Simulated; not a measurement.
# CH6O3SZr: one molecule under many settings, part 2 of 2

Gaussian basis; the settings change from run to run. The steps go on from the part before.

## Step 7: HSE06/def2-TZVP

Set apart from the defaults: multiplicity 3, density fitting with def2-universal-jkfit.

The input, in.yaml:

```yaml
crystal:
  periodic: [false, false, false]
  atoms:
    - {symbol: C, position_ang: [0.019838, -1.532380, 1.711769]}
    - {symbol: O, position_ang: [-0.031181, -0.671159, 0.624039]}
    - {symbol: Zr, position_ang: [-0.104292, 0.569892, -0.820193]}
    - {symbol: O, position_ang: [1.689780, 0.998558, -1.352616]}
    - {symbol: O, position_ang: [-1.191397, -0.109505, -2.244711]}
    - {symbol: S, position_ang: [-1.227709, 2.642961, -0.037769]}
    - {symbol: H, position_ang: [1.058636, -1.740559, 1.989713]}
    - {symbol: H, position_ang: [-0.471900, -2.481460, 1.473358]}
    - {symbol: H, position_ang: [-0.487806, -1.087299, 2.573884]}
    - {symbol: H, position_ang: [2.560907, 1.056163, -1.731764]}
    - {symbol: H, position_ang: [-1.666972, -0.657125, -2.861928]}
    - {symbol: H, position_ang: [-0.147882, 3.011915, 0.676217]}
basis:
  gaussian: {orbitals: def2-TZVP, fitting: {mean_field: def2-universal-jkfit}}
magnetization: {spin_polarized: true, initial_magnetization: 2}
hamiltonian: {xc: {name: HSE06}}
output: {forces: true}
```

On the command line:

```console
> dft run in.yaml --threads 2 --pin off --events-out ev --progress --plain --max-ram 32768MiB --backend cpu
```

The program printed:

```text
Functional definition: HSE06
  name "HSE06"
  cite "Heyd, Scuseria & Ernzerhof, J. Chem. Phys. 118, 8207 (2003) doi:10.1063/1.1564060"
  cite "Krukau, Vydrov, Izmaylov & Scuseria, J. Chem. Phys. 125, 224106 (2006) doi:10.1063/1.2404663"
  cite "Heyd & Scuseria, J. Chem. Phys. 120, 7274 (2004) doi:10.1063/1.1668634"
  cite "Ernzerhof & Perdew, J. Chem. Phys. 109, 3313 (1998) doi:10.1063/1.476928"
  cite "Perdew, Burke & Ernzerhof, Phys. Rev. Lett. 77, 3865 (1996) doi:10.1103/PhysRevLett.77.3865"
  parent pbe
  parameter a = 0.25
  parameter omega = 0.11/bohr
  # The whole range is PBE's own exchange, as in plane waves. The composition of these papers is wPBEh.
  exchange = pbe_x - a*pbe_x_sr(omega) + a*exact_x_sr(omega)
  correlation = pbe_c
797 factors; integrals over basis functions are off by at most 9.2e-1 eV
797 factors; integrals over basis functions are off by at most 1.9e-7 eV
mean field evaluation 1: about -19365.2821 eV, gradient 7.2e1 eV
mean field evaluation 2: about -19179.1864 eV, gradient 1.9e2 eV
mean field evaluation 4: about -19378.1727 eV, gradient 3.2e1 eV
mean field evaluation 8: about -19384.2355 eV, gradient 1.7e0 eV
mean field evaluation 16: about -19384.2585 eV, gradient 2.7e-2 eV
mean field evaluation 32: about -19384.2587 eV, gradient 4.5e-5 eV
mean field evaluation 64: about -19383.7852 eV, gradient 1.0e0 eV
mean field -19384.25874664 eV, -712.3583698167 hartree, gradient 8.2e-6 eV, S^2 2.006676; 9 other end points of the search recorded, 0 dependent functions left out
the calculation of the forces begins
reference -19384.25883029 eV, -712.3583728906 hartree; 33, 31 occupied and 204, 206 virtual orbitals, 797 factors
Total energy: -19384.25883029 eV, -712.3583728906 hartree
Atom 0 at     0.019838    -1.532380     1.711769 Å, force     0.035497    -0.056025    -0.159469 eV/Å
Atom 1 at    -0.031181    -0.671159     0.624039 Å, force    -0.276964    -0.062003     0.745902 eV/Å
Atom 2 at    -0.104292     0.569892    -0.820193 Å, force    -0.435472    -0.702319     0.042625 eV/Å
Atom 3 at     1.689780     0.998558    -1.352616 Å, force     0.590236     0.354089    -0.332800 eV/Å
Atom 4 at    -1.191397    -0.109505    -2.244711 Å, force    -0.402560    -0.606994    -1.137722 eV/Å
Atom 5 at    -1.227709     2.642961    -0.037769 Å, force    -1.539426    -0.640823    -0.932385 eV/Å
Atom 6 at     1.058636    -1.740559     1.989713 Å, force     0.012583    -0.003273     0.028155 eV/Å
Atom 7 at    -0.471900    -2.481460     1.473358 Å, force    -0.012976    -0.018590     0.032421 eV/Å
Atom 8 at    -0.487806    -1.087299     2.573884 Å, force    -0.001377    -0.015256     0.020212 eV/Å
Atom 9 at     2.560907     1.056163    -1.731764 Å, force     0.075114     0.101211    -0.096685 eV/Å
Atom 10 at    -1.666972    -0.657125    -2.861928 Å, force     0.071425     0.028775     0.032255 eV/Å
Atom 11 at    -0.147882     3.011915     0.676217 Å, force     1.883920     1.621206     1.757492 eV/Å
Dipole moment:     0.161965    -0.189010     0.088004 e Å
```

It took 54 s on 2 threads, shared host; peak memory 1.1 GiB.

Largest force 3.044 eV/Å, dipole 1.27 D, ⟨S²⟩ 2.007.

## Step 8: rPW86-PBE/def2-TZVP

Set apart from the defaults: a point charge of -1.00 e beside it, D4 dispersion.

Changes to in.yaml since step 7:

```diff
@@ -16,5 +16,3 @@
 basis:
-  gaussian: {orbitals: def2-TZVP, fitting: {mean_field: def2-universal-jkfit}}
-magnetization: {spin_polarized: true, initial_magnetization: 2}
-hamiltonian: {xc: {name: HSE06}}
-output: {forces: true}
+  gaussian: {orbitals: def2-TZVP, point_charges: [{charge: -1.00, position_ang: [6.721, -0.592, 0.492]}]}
+hamiltonian: {xc: {name: rPW86-PBE}, dispersion: d4}
```

Same command.

The program printed:

```text
Functional definition: rPW86-PBE
  name "rPW86-PBE"
  cite "Murray, Lee & Langreth, J. Chem. Theory Comput. 5, 2754 (2009) doi:10.1021/ct900365q"
  cite "Perdew, Burke & Ernzerhof, Phys. Rev. Lett. 77, 3865 (1996) doi:10.1103/PhysRevLett.77.3865"
  parent pbe
  exchange = rpw86_x
  correlation = pbe_c
1479 factors; their error is unknown
mean field evaluation 1: about -19402.5769 eV, gradient 1.2e2 eV
mean field evaluation 2: about -19115.8356 eV, gradient 3.5e2 eV
mean field evaluation 4: about -19426.0118 eV, gradient 3.5e1 eV
mean field evaluation 8: about -19428.3823 eV, gradient 7.3e-1 eV
mean field evaluation 16: about -19428.3631 eV, gradient 5.1e-3 eV
mean field -19428.36311109 eV, -713.9791753149 hartree, gradient 4.9e-5 eV, S^2 0.000000; 0 other end points of the search recorded, 0 dependent functions left out
reference -19428.36329250 eV, -713.9791819817 hartree; 32, 32 occupied and 205, 205 virtual orbitals, 1479 factors
Total energy: -19428.66776061 eV, -713.9903709784 hartree
```

Run time: 12 s. Hardware: 2 threads, shared host.

## Step 9: SPW92/def2-TZVP

Options: multiplicity 3, density fitting with def2-universal-jkfit.

Changes to in.yaml since step 8:

```diff
@@ -16,3 +16,5 @@
 basis:
-  gaussian: {orbitals: def2-TZVP, point_charges: [{charge: -1.00, position_ang: [6.721, -0.592, 0.492]}]}
-hamiltonian: {xc: {name: rPW86-PBE}, dispersion: d4}
+  gaussian: {orbitals: def2-TZVP, fitting: {mean_field: def2-universal-jkfit}}
+magnetization: {spin_polarized: true, initial_magnetization: 2}
+hamiltonian: {xc: {name: SPW92}}
+output: {forces: true}
```

The command is unchanged.

The program printed, cut to the lines that bear on the results:

```text
Functional definition: SPW92
  name "SPW92"
  cite "Dirac, Proc. Camb. Phil. Soc. 26, 376 (1930) doi:10.1017/S0305004100016108"
  cite "Slater, Phys. Rev. 81, 385 (1951) doi:10.1103/PhysRev.81.385"
  cite "Perdew & Wang, Phys. Rev. B 45, 13244 (1992) doi:10.1103/PhysRevB.45.13244"
[...]
797 factors; integrals over basis functions are off by at most 9.2e-1 eV
[...]
mean field -19302.42548344 eV, -709.3510528626 hartree, gradient 3.1e-6 eV, S^2 2.001719; 10 other end points of the search recorded, 0 dependent functions left out
[...]
reference -19302.42555562 eV, -709.3510555151 hartree; 33, 31 occupied and 204, 206 virtual orbitals, 797 factors
Total energy: -19302.42555562 eV, -709.3510555151 hartree
Atom 0 at     0.019838    -1.532380     1.711769 Å, force     0.114703     0.203119    -0.765685 eV/Å
Atom 1 at    -0.031181    -0.671159     0.624039 Å, force    -0.292422    -0.450253     1.161525 eV/Å
Atom 2 at    -0.104292     0.569892    -0.820193 Å, force    -0.811983    -0.024544    -0.244078 eV/Å
Atom 3 at     1.689780     0.998558    -1.352616 Å, force    -0.375740     0.197654     0.084601 eV/Å
Atom 4 at    -1.191397    -0.109505    -2.244711 Å, force     0.303497     0.011392    -0.187981 eV/Å
Atom 5 at    -1.227709     2.642961    -0.037769 Å, force    -1.548574    -0.994400    -1.143968 eV/Å
Atom 6 at     1.058636    -1.740559     1.989713 Å, force     0.340667    -0.002220     0.122086 eV/Å
Atom 7 at    -0.471900    -2.481460     1.473358 Å, force    -0.211310    -0.259948    -0.031216 eV/Å
Atom 8 at    -0.487806    -1.087299     2.573884 Å, force    -0.189059     0.180191     0.263632 eV/Å
Atom 9 at     2.560907     1.056163    -1.731764 Å, force     0.859979     0.202721    -0.425520 eV/Å
Atom 10 at    -1.666972    -0.657125    -2.861928 Å, force    -0.294132    -0.433308    -0.475375 eV/Å
Atom 11 at    -0.147882     3.011915     0.676217 Å, force     2.104375     1.369597     1.641979 eV/Å
Dipole moment:     0.225483    -0.481213     0.090559 e Å
```

It took 32 s on 2 threads, shared host.

Largest force 3.000 eV/Å, dipole 2.59 D, ⟨S²⟩ 2.002.

## Step 10: HSE06/def2-SVPD

Set apart from the defaults: atoms shaken by 0.15 Å, D3(BJ) dispersion.

The input, in.yaml:

```yaml
crystal:
  periodic: [false, false, false]
  atoms:
    - {symbol: C, position_ang: [-0.179682, -1.963631, 1.749425]}
    - {symbol: O, position_ang: [-0.193563, -0.755240, 0.801156]}
    - {symbol: Zr, position_ang: [-0.201729, 0.690650, -0.655707]}
    - {symbol: O, position_ang: [1.821089, 0.747559, -1.156714]}
    - {symbol: O, position_ang: [-1.162873, -0.287829, -1.956206]}
    - {symbol: S, position_ang: [-1.522748, 2.701390, 0.167375]}
    - {symbol: H, position_ang: [1.070081, -1.770359, 2.179643]}
    - {symbol: H, position_ang: [-0.466628, -2.439444, 1.550964]}
    - {symbol: H, position_ang: [-0.571244, -1.106316, 2.420177]}
    - {symbol: H, position_ang: [2.634450, 0.845224, -1.913066]}
    - {symbol: H, position_ang: [-1.830813, -0.480069, -2.873393]}
    - {symbol: H, position_ang: [-0.321880, 2.830761, 0.702102]}
basis:
  gaussian: {orbitals: def2-SVPD}
hamiltonian: {xc: {name: HSE06}, dispersion: d3bj}
```

The command is unchanged.

The program printed, cut to the lines that bear on the results:

```text
Functional definition: HSE06
  name "HSE06"
  cite "Heyd, Scuseria & Ernzerhof, J. Chem. Phys. 118, 8207 (2003) doi:10.1063/1.1564060"
  cite "Krukau, Vydrov, Izmaylov & Scuseria, J. Chem. Phys. 125, 224106 (2006) doi:10.1063/1.2404663"
  cite "Heyd & Scuseria, J. Chem. Phys. 120, 7274 (2004) doi:10.1063/1.1668634"
  cite "Ernzerhof & Perdew, J. Chem. Phys. 109, 3313 (1998) doi:10.1063/1.476928"
  cite "Perdew, Burke & Ernzerhof, Phys. Rev. Lett. 77, 3865 (1996) doi:10.1103/PhysRevLett.77.3865"
  parent pbe
[...]
  # The whole range is PBE's own exchange, as in plane waves. The composition of these papers is wPBEh.
[...]
1739 factors; their error is unknown
212 factors; integrals over basis functions are off by at most 5.3e-7 eV
[...]
mean field -19358.83209893 eV, -711.4239577482 hartree, gradient 7.0e-5 eV, S^2 0.000000; 0 other end points of the search recorded, 0 dependent functions left out
reference -19358.83217247 eV, -711.4239604505 hartree; 32, 32 occupied and 166, 166 virtual orbitals, 1739 factors
Total energy: -19359.03092766 eV, -711.4312645690 hartree
```

Run time: 9.5 s. Hardware: 2 threads, shared host.

## Step 11: All runs side by side

```csv
level,charge,multiplicity,geometry,functions,energy (eV),time
r2SCAN0/ANO-RCC-VTZP,0,1,relaxed,306,-116065.975,6.1 min
CAM-B3LYP/def2-mTZVP,0,1,relaxed,164,-19397.490,23 s
RPBE/STO-3G,0,1,relaxed,62,-113268.286,7 s
wB97X-V/def2-SVP,0,1,relaxed,135,-19384.350,85 s
r2SCAN/def2-TZVPD,0,3,relaxed,297,-19393.441,2.7 min
HSE06/def2-TZVP,0,3,relaxed,237,-19384.259,54 s
rPW86-PBE/def2-TZVP,0,1,"relaxed, point charge",237,-19428.668,12 s
SPW92/def2-TZVP,0,3,relaxed,237,-19302.426,32 s
HSE06/def2-SVPD,0,1,shaken,198,-19359.031,9.5 s
```

## Step 12: Outcome

This closing draws on all 2 parts.

```
                                         quantity                          value
                                             runs                              9
                                         quickest               RPBE/STO-3G, 7 s
                                          slowest  r2SCAN0/ANO-RCC-VTZP, 6.1 min
spread of total energies, same state and geometry                     96681.6 eV
                  dipole, same state and geometry                 3.05 to 4.00 D
```

In words: Run time spans a factor of 52, from RPBE/STO-3G to r2SCAN0/ANO-RCC-VTZP. The jobs differ in tasks and options as well as level. The totals spread over 96682 eV; they can't be compared across methods or bases. Some of these runs are scalar-relativistic and others not, which shifts the totals of all-electron atoms past neon by eV; core potentials, where a basis has them, take the core out of the total altogether. At the PBE0-D4/def2-TZVP geometry and in the same state, runs without warnings or point charges leave forces up to 5.14 eV/Å (RPBE/STO-3G).
